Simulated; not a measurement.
# BAsO4: where the electrons are, part 2 of 3

Aim: see in BAsO4 how the density differs from that of free atoms, which states sit where, how compression changes the bonding charge, how the density follows a moved atom, where a hole goes and how the functional moves the density. The geometry is as listed and is not relaxed.

DFT PBE, scalar-relativistic, plane waves, PAW. The steps go on from the part before.

## (5) The cell at 94 % of its volume

Fractional coordinates and the k mesh are kept.

input.yaml

```yaml
crystal:
  lattice:
    - [4.3669948727, 0.0, 0.0]
    - [0.0, 4.3669948727, 0.0]
    - [-2.1834974363, -2.1834974363, 3.3286335974]
  atoms:
    - { symbol: B, position: [0.25, 0.75, 0.5] }
    - { symbol: As, position: [0.0, 0.0, 0.0] }
    - { symbol: O, position: [0.3, 0.4, 0.28] }
    - { symbol: O, position: [0.12, 0.7, 0.72] }
    - { symbol: O, position: [0.98, 0.88, 0.28] }
    - { symbol: O, position: [0.6, 0.02, 0.72] }
basis:
  ecutwfc: 420
  fft_grid_basis: typed
kpoints:
  mp_grid: { grid: [8, 8, 8] }
hamiltonian:
  xc: pbe
  pseudopotentials: { kind: paw }
scf:
  occupations: { method: gaussian, width: 0.05 }
output:
  forces: true
  stress: true
  eigenvalues: true
  bader: true
  write_density: true
  volumetric_format: npy
  elf: true
```

The run is started by

```console
$ dft run input.yaml --threads 2 --pin off --max-ram 4096MiB --backend cpu --events-out ev --progress --plain --runs-dir out
```

The program printed, cut to the lines that bear on the results:

```text
Warning: RAYON_NUM_THREADS=2 ignored (pool sized by the plan → 2); use --threads N
[...]
Pseudopotentials: kind: paw
Pseudopotential: B, paw, valence charge 3, recommended cutoff 420 eV (normal), B.paw
Pseudopotential: As, paw, valence charge 15, recommended cutoff 420 eV (normal), As.paw
Pseudopotential: O, paw, valence charge 6, recommended cutoff 420 eV (normal), O.paw
Functional definition: PBE
[...]
Crystal: 6 atoms, lattice volume = 63.479 Å³
[...]
       -0.000037      24.596195       0.000000
        0.000000       0.000000      25.132374
  P = ⅓ Tr σ = 24.7749 GPa (247.749 kbar)
--- Band table (eV; the first three rows and the last of 78) ---
[... band rows left out ...]
[...]
--- Bader charges: 6 sites ---
  site symbol  charge [e]  shift [e]
     0      B      2.3894     0.0006
     1     As      2.9497     0.0334
     2      O     -1.3348     0.0082
     3      O     -1.3348     0.0082
     4      O     -1.3348     0.0082
     5      O     -1.3348     0.0082
  estimated error of the sums over rays = 6.5e-4 e
```

Run time: 54 s. Hardware: 2 threads of Arm Neoverse N1, shared host; peak memory 0.43 GiB.

Deformation density at this volume.

Deformation density in a lattice plane of the grid's cell (edges 4.37 and 4.54 Å, at 0.000 of the third edge), which holds As and O.

Ten even steps from '0' (-219.14 × 10⁻³ e/Å³) to '9' (564.45 × 10⁻³ e/Å³):
```
631011222222222223321146
210112222222223334542223
001122222222333446653100
011222211223444224653100
111221111234543004542100
112211111234323445432111
222211111243138964322212
222221112233357543222222
222222212223344332222222
333332222222333322222222
444433222222222222222333
665432222222222222223345
765432222222222222223356
555432111222222222233445
555321111122222222223344
543100011122222222222344
221000011222222222222223
232100011222222222111111
664100112222222222110013
973001122222222222110037
```
Columns run along the first of these edges and rows up along the second, over one cell in 24 and 20 even steps from the bottom left corner. Atoms in the plane (fractional): As at (0.00, 0.00), O at (0.60, 0.72).

> What does the deformation density say about the bonding?

B–O (1.46 Å): Δρ is +0.39 e/Å³ at the midpoint, with a peak of 0.41 e/Å³ 0.6 Å from O: a build-up of bond charge, the mark of a shared pair.
As–O (1.63 Å): Δρ is +0.2 e/Å³ at the midpoint, with a peak of 0.34 e/Å³ 0.7 Å from O: covalent bond charge.
The rearranged charge, half the integral of |Δρ|, is about 0.29 e an atom.
Bader charges: B +2.39, As +2.95 and O −1.33 e.

> Metal or insulator at this level?

It is gapped, with a Kohn–Sham gap of 5.8 eV on the k-point mesh.

## (6) Moving O6 by 0.15 Å

The shift is (0.150, 0.000, 0.000) Å; all periodic copies of the atom move with it.

input.yaml

```yaml
crystal:
  lattice:
    - [4.458, 0.0, 0.0]
    - [0.0, 4.458, 0.0]
    - [-2.229, -2.229, 3.398]
  atoms:
    - { symbol: B, position: [0.25, 0.75, 0.5] }
    - { symbol: As, position: [0.0, 0.0, 0.0] }
    - { symbol: O, position: [0.3, 0.4, 0.28] }
    - { symbol: O, position: [0.12, 0.7, 0.72] }
    - { symbol: O, position: [0.98, 0.88, 0.28] }
    - { symbol: O, position: [0.6336473755, 0.02, 0.72] }
basis:
  ecutwfc: 420
  fft_grid_basis: typed
kpoints:
  mp_grid: { grid: [8, 8, 8] }
hamiltonian:
  xc: pbe
  pseudopotentials: { kind: paw }
scf:
  occupations: { method: gaussian, width: 0.05 }
output:
  forces: true
  stress: true
  eigenvalues: true
  bader: true
  write_density: true
  volumetric_format: npy
```

The run is started by

```console
$ dft run input.yaml --threads 2 --pin off --max-ram 4096MiB --backend cpu --events-out ev --progress --plain --runs-dir out
```

The program printed, cut to the lines that bear on the results:

```text
Warning: RAYON_NUM_THREADS=2 ignored (pool sized by the plan → 2); use --threads N
[...]
Pseudopotentials: kind: paw
Pseudopotential: B, paw, valence charge 3, recommended cutoff 420 eV (normal), B.paw
Pseudopotential: As, paw, valence charge 15, recommended cutoff 420 eV (normal), As.paw
Pseudopotential: O, paw, valence charge 6, recommended cutoff 420 eV (normal), O.paw
Functional definition: PBE
[...]
Crystal: 6 atoms, lattice volume = 67.531 Å³
[...]
       -6.962744      11.610702      -4.875166
        5.349325      -4.875178      16.416103
  P = ⅓ Tr σ = 13.9954 GPa (139.954 kbar)
--- Band table (eV; the first three rows and the last of 260) ---
[... band rows left out ...]
[...]
--- Bader charges: 6 sites ---
  site symbol  charge [e]  shift [e]
     0      B      2.3494     0.0006
     1     As      2.9245     0.0337
     2      O     -1.3296     0.0076
     3      O     -1.3281     0.0076
     4      O     -1.3182     0.0077
     5      O     -1.2979     0.0102
  estimated error of the sums over rays = 4.6e-4 e
```

Wall time 85 s (2 threads of Arm Neoverse N1, shared host); peak memory 0.66 GiB.

Change of the density less the rigid motion of the neutral atom's own density.

About 0.18 e is rearranged in the cell. 

The force on it changes by 4.66 eV/Å along the move, against it: a stiffness of about 31 eV/Å² for this sublattice shift.

## (7) Removing 0.1 electron a cell

A uniform background keeps the cell neutral, and the atoms stay fixed.

input.yaml

```yaml
crystal:
  lattice:
    - [4.458, 0.0, 0.0]
    - [0.0, 4.458, 0.0]
    - [-2.229, -2.229, 3.398]
  atoms:
    - { symbol: B, position: [0.25, 0.75, 0.5] }
    - { symbol: As, position: [0.0, 0.0, 0.0] }
    - { symbol: O, position: [0.3, 0.4, 0.28] }
    - { symbol: O, position: [0.12, 0.7, 0.72] }
    - { symbol: O, position: [0.98, 0.88, 0.28] }
    - { symbol: O, position: [0.6, 0.02, 0.72] }
total_charge: 0.1
basis:
  ecutwfc: 420
  fft_grid_basis: typed
kpoints:
  mp_grid: { grid: [8, 8, 8] }
hamiltonian:
  xc: pbe
  pseudopotentials: { kind: paw }
scf:
  occupations: { method: gaussian, width: 0.05 }
output:
  forces: true
  stress: true
  eigenvalues: true
  bader: true
  write_density: true
  volumetric_format: npy
```

The run is started by

```console
$ dft run input.yaml --threads 2 --pin off --max-ram 4096MiB --backend cpu --events-out ev --progress --plain --runs-dir out
```

The program printed:

```text
Warning: RAYON_NUM_THREADS=2 ignored (pool sized by the plan → 2); use --threads N
Engine: dft, aarch64-unknown-linux-gnu
Pseudopotentials: kind: paw
Pseudopotential: B, paw, valence charge 3, recommended cutoff 420 eV (normal), B.paw
Pseudopotential: As, paw, valence charge 15, recommended cutoff 420 eV (normal), As.paw
Pseudopotential: O, paw, valence charge 6, recommended cutoff 420 eV (normal), O.paw
Functional definition: PBE
  parameter kappa = 0.804
  parameter beta = 0.06672455060314922
  exchange = pbe_x(kappa = kappa, mu = beta*pi^2/3)
  correlation = pbe_c(beta = beta)
Crystal: 6 atoms, lattice volume = 67.531 Å³
Basis set: ecut = 420 eV, 1323 PW (Γ), exchange–correlation on 60×60×64 points (8 copies of the dense FFT grid, shifted against one another)
Bands: 27, of which v1, the nominal top of the filled ones, is band 21 counted from 1 (20 counted from 0)
Symmetry: 4 space group operations
Space group: I-4 (ITA 82), of the structure as read, at distance tolerance 4.1e-5 Å
k-points: 78 of 512 (time reversal used)
Non-local potential: B, projectors of the file, l = 0: 2, l = 1: 2, l = 2: 1
Non-local potential: As, projectors of the file, l = 0: 2, l = 1: 2, l = 2: 3, l = 3: 1
Non-local potential: O, projectors of the file, l = 0: 2, l = 1: 2, l = 2: 1
PAW form: soft (Blöchl's): semilocal exchange-correlation on the pseudo side does not see the compensation charge
PAW one-centre angular grid: B, 110 points (default); XC on 64 Gauss nodes
PAW one-centre angular grid: As, 590 points (default); XC on 64 Gauss nodes
PAW one-centre angular grid: O, 110 points (default); XC on 64 Gauss nodes
Initial density: superposition of atomic densities (neutral atoms scaled as one to the charged cell's electrons: chi_scale 0, normalization atom), corrected by the library's trained network
Initial wavefunctions: pseudopotential atomic-orbital guess
Functional: x = pbe(κ = 0.804, μ = 0.2195149727645171), c = pbe(β = 0.06672455060314922)
SCF iter   1: F=—  HF=-7282.002464 eV  |F-HF|=—  |Δ(HF+E_count)|=         —  Δρ=4.94e-3  dr2=1.72e-2  ethr=1.77e-3  ⟨swp⟩=5.9  Hψ=9608  notcnv=0  defer=28
preconditioner: auto → LDOS  [metal: Δε(μ)=0.031 eV  Ē_g=16.780 eV  σ=0.050 eV  W_gap=0.33  n_scr=14 (ndim 8)  ℏωp=25.5 eV  f_vac=0.161  D(μ)=3.01/eV (n_scr^D=26)  β→1.0]
SCF iter   2: F=—  HF=-7281.996824 eV  |F-HF|=—  |Δ(HF+E_count)|=   5.64e-3  Δρ=1.89e-3  dr2=1.84e-3  ethr=4.11e-5  ⟨swp⟩=2.7  Hψ=4796  notcnv=0  defer=131
SCF iter   3: F=—  HF=-7281.996229 eV  |F-HF|=—  |Δ(HF+E_count)|=   5.95e-4  Δρ=4.28e-4  dr2=1.91e-4  ethr=4.39e-6  ⟨swp⟩=2.0  Hψ=3938  notcnv=0  defer=131
SCF iter   4: F=—  HF=-7281.996081 eV  |F-HF|=—  |Δ(HF+E_count)|=   1.48e-4  Δρ=1.46e-4  dr2=1.61e-5  ethr=4.55e-7  ⟨swp⟩=2.0  Hψ=3488  notcnv=0  defer=131
SCF iter   5: F=—  HF=-7281.996073 eV  |F-HF|=—  |Δ(HF+E_count)|=   8.77e-6  Δρ=4.56e-5  dr2=9.66e-7  ethr=3.84e-8  ⟨swp⟩=2.0  Hψ=2910  notcnv=0  defer=131
SCF iter   6: F=-7281.996072 eV  HF=-7281.996072 eV  |F-HF|=2.05e-8  |Δ(HF+E_count)|=   1.46e-7  Δρ=6.68e-6  dr2=1.33e-8  ethr=2.39e-10  ⟨swp⟩=10.2  Hψ=10660  notcnv=0
SCF 1 converged in 6 iterations: F = -7281.996072 eV  dr2 = 1.33e-8
SCF converged after 6 iterations
Free energy (F): -7281.996072 eV
Harris-Foulkes:  -7281.996072 eV  (|F-HF|=2.05e-8)
Internal energy: -7281.992379 eV  (E = F + TS)
E sigma→0 (E₀):  -7281.994226 eV
Entropy (-TS):   -0.003694 eV (-0.616 meV/atom)
Fermi energy:    3.708131 eV
--- Per-component energies (eV) ---
  E_band       = -420.192911
  E_kinetic    = 857.355177
  E_local      = -4098.797513  (includes V_loc(G=0)·N_el)
  E_nonlocal   = -459.631169
  E_hartree    = 1849.311508
  E_xc         = -403.147243
  E_vxc        = -490.075174  (∫ρ·V_xc dr)
  E_paw        = -2555.583609  (= ΣΔE_a)
  E_vpaw       = 72.324900  (= ΣTr[D̂ρ^β])
  E_aug_tail   = 0.010001  (compensation charges beyond the density's cutoff)
  E_ewald      = -2471.509531
  E_smearing   = -0.003694  (= −TS)
  E_closure    = 0.000000  (closes the sum)
  E_deformation_potential = 1.287875  (in the stress; not in F)
  Σ components = -7281.996072   (vs F -7281.996072, Δ=0.00e0)
--- Forces (eV/Å), atoms counted from 1 ---
  atom   1  B      0.00000000    -0.00000000     0.00000000
  atom   2  As     0.00000000     0.00000000     0.00000000
  atom   3  O      0.49876323     1.78137418     0.61539184
  atom   4  O      1.78137418    -0.49876323    -0.61539184
  atom   5  O     -0.49876323    -1.78137418     0.61539184
  atom   6  O     -1.78137418     0.49876323    -0.61539184
  max |Σ_I F_I| component: 4.44e-16 eV/Å
--- Stress (GPa, compression-positive) ---
        9.980756       0.000017      -0.000000
       -0.000017       9.980756       0.000000
       -0.000000       0.000000      11.272649
  P = ⅓ Tr σ = 10.4114 GPa (104.114 kbar)
--- Band table (eV; the first three rows and the last of 78) ---
  k-point 0: bands = ["-31.6647", "-31.6465", "-31.6465", "-31.5437", "-31.5091", "-16.8611", "-13.6173", "-13.6173", "-13.2456", "-6.7745", "-2.7561", "-2.7561", "-1.7528", "0.6483", "1.3530", "2.1996", "2.8650", "2.8650", "3.2528", "3.3371", "3.3371", "9.0244", "12.0515", "13.8481", "13.8481", "14.5955", "17.7862"]
  k-point 1: bands = ["-31.6647", "-31.6464", "-31.6464", "-31.5437", "-31.5092", "-16.7659", "-13.6354", "-13.6354", "-13.4593", "-6.5217", "-2.6308", "-2.6308", "-1.9242", "0.7422", "1.4088", "2.1061", "2.7531", "2.7531", "2.9892", "3.3619", "3.3619", "9.3718", "12.2472", "13.5358", "13.5358", "14.5910", "17.5982"]
  k-point 2: bands = ["-31.6648", "-31.6462", "-31.6462", "-31.5437", "-31.5092", "-16.4878", "-13.9954", "-13.6783", "-13.6783", "-5.8737", "-2.3759", "-2.2999", "-2.2999", "0.9878", "1.4206", "1.9403", "2.4013", "2.4013", "2.4702", "3.4809", "3.4809", "10.1352", "12.6755", "12.9241", "12.9241", "14.6492", "17.3212"]
  k-point 77: bands = ["-31.6646", "-31.6469", "-31.6461", "-31.5433", "-31.5090", "-15.8372", "-15.0220", "-13.7560", "-13.4561", "-5.3042", "-3.8401", "-1.9490", "-1.3966", "0.6895", "1.0137", "1.9796", "2.1021", "3.0518", "3.2069", "3.2750", "3.5985", "10.3403", "12.4714", "13.2420", "13.7787", "15.8906", "16.0763"]
--- Bader charges: 6 sites ---
  site symbol  charge [e]  shift [e]
     0      B      2.3707     0.0007
     1     As      2.8777     0.0314
     2      O     -1.2871     0.0077
     3      O     -1.2871     0.0077
     4      O     -1.2871     0.0077
     5      O     -1.2871     0.0077
  estimated error of the sums over rays = 5.9e-4 e
```

It took 53 s on 2 threads of Arm Neoverse N1, shared host; peak memory 0.43 GiB.

Change of density for each electron removed.

Density after less before, for each carrier, in a lattice plane of the grid's cell (edges 4.46 and 4.64 Å, at 0.000 of the third edge), which holds As and O.

Values in 10⁻³ per Å³, 12 rows by 12 columns:
```
  -7.20  -16.95  -17.83  -12.23   -7.95   -6.76   -9.31  -16.73  -22.25  -23.01  -18.19   -8.54
 -17.57  -17.37  -12.44   -8.30   -7.37  -11.22  -20.82  -24.57  -13.65  -19.08  -19.31  -16.65
 -12.23  -10.28   -7.89   -7.57  -10.59  -18.71  -16.06   11.19  -24.57  -25.85  -20.07  -14.46
  -6.49   -6.62   -7.86   -9.67  -12.88  -16.55   24.51  -80.75  -66.71  -28.56  -13.40   -7.96
  -8.37  -12.37  -15.02  -12.59   -9.24  -11.03  -24.48  -55.64  -35.10  -15.54   -6.97   -6.07
 -22.86  -37.02  -35.92  -15.25   -7.01  -11.21  -22.86  -22.84  -13.11   -6.59   -6.73  -12.76
 -55.05 -110.27  -50.67  -15.23   -6.32   -8.22  -10.12   -7.93   -5.19   -6.05  -13.47  -26.83
 -66.96  -96.88  -37.43  -12.50   -6.36   -5.58   -4.77   -3.72   -4.03   -8.86  -19.44  -22.63
 -27.11  -36.67  -21.50  -12.35   -7.98   -5.59   -3.78   -3.07   -5.04  -11.07  -14.46   -7.69
 -19.25  -19.99  -18.13  -15.49  -10.50   -6.67   -4.35   -3.16   -5.34   -8.98  -11.09  -11.57
  -8.32   -7.51  -18.10  -17.98  -12.31   -7.52   -4.47   -3.87   -6.06   -9.24  -13.94  -14.65
   5.19   -7.56  -18.69  -16.65  -10.98   -6.99   -4.94   -6.99  -10.98  -16.65  -18.69   -7.56
```
Columns run along the first of these edges and rows up along the second, over one cell in 12 and 12 even steps from the bottom left corner. Atoms in the plane (fractional): As at (0.00, 0.00), O at (0.60, 0.72).

> On which atoms does the carrier sit?

In space (atomic cells sized by Bader volumes, not orbital character) the change of density that the hole brings, screening included, divides as O about 95 %, As little and B little; this need not match the band edge's orbital character.
Outside the cores it is densest at the edge of the O core regions.
There is almost no counter-flow of charge.

(Continued in part 3 of 3.)
